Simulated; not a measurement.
# Mn²⁺ in [Ar] 3d5: an all-electron calculation

Aim: the levels, the sizes of the orbitals and the parts of the energy of the manganese ion Mn2+.

Method: scalar-relativistic Kohn-Sham, BLYP, spin-unpolarised, spherical densities, finite nucleus. Code: a radial shooting solver on a logarithmic mesh, Libxc functionals.

### 1 Starting point

* element: manganese (Z = 25)
* charge: +2
* electrons: 23
* configuration: [Ar] 3d5
* nuclear rms radius: 3.7057 fm

Outer shells as boxes (Hund's rule):

Mn²⁺
```
[Ar] core
3d [↑ ][↑ ][↑ ][↑ ][↑ ]
```

### 2 The calculation

Input:

```text
Z 25
configuration [Ar] 3d5 4s0 4p0 4d0 4f0
relativity scalar-relativistic
functional b88,lyp
spin unpolarised
nucleus finite rms 3.7057 fm
c 137.035999084
```

Launch:

```bash
$ python run_ks.py task.json out
```

This one command runs every case of the session in turn.

What does the calculation give?

The runs gave:

```
                        quantity                value
                    total energy  -1157.71476 hartree
exchange-correlation share of it               4.48 %
                            −T/E               1.0111
          highest occupied level       3d, -24.338 eV
    most extended occupied level  3d, <r> = 1.15 bohr
 radius at density 0.001 e/bohr³            3.11 bohr
    maxima of the radial density                    3
         ionisation energy, NIST      33.67 (exp.) eV
```

The radial density shows 3 maxima for 3 occupied principal shells. Relativity lifts −T/E to 1.011. The top level binds by 24.338 eV, 72 % of the NIST ionisation energy of 33.67 eV; the potential of a semilocal functional falls off too fast, so its top eigenvalue is too shallow. Spin polarisation and multiplet splitting are left out.

**Sources of the measured values.**

From NIST: ionisation energy of Mn²⁺ 33.668 ± 0.012 eV.

The run behind this needed 3.9 s on one thread (processor not recorded).
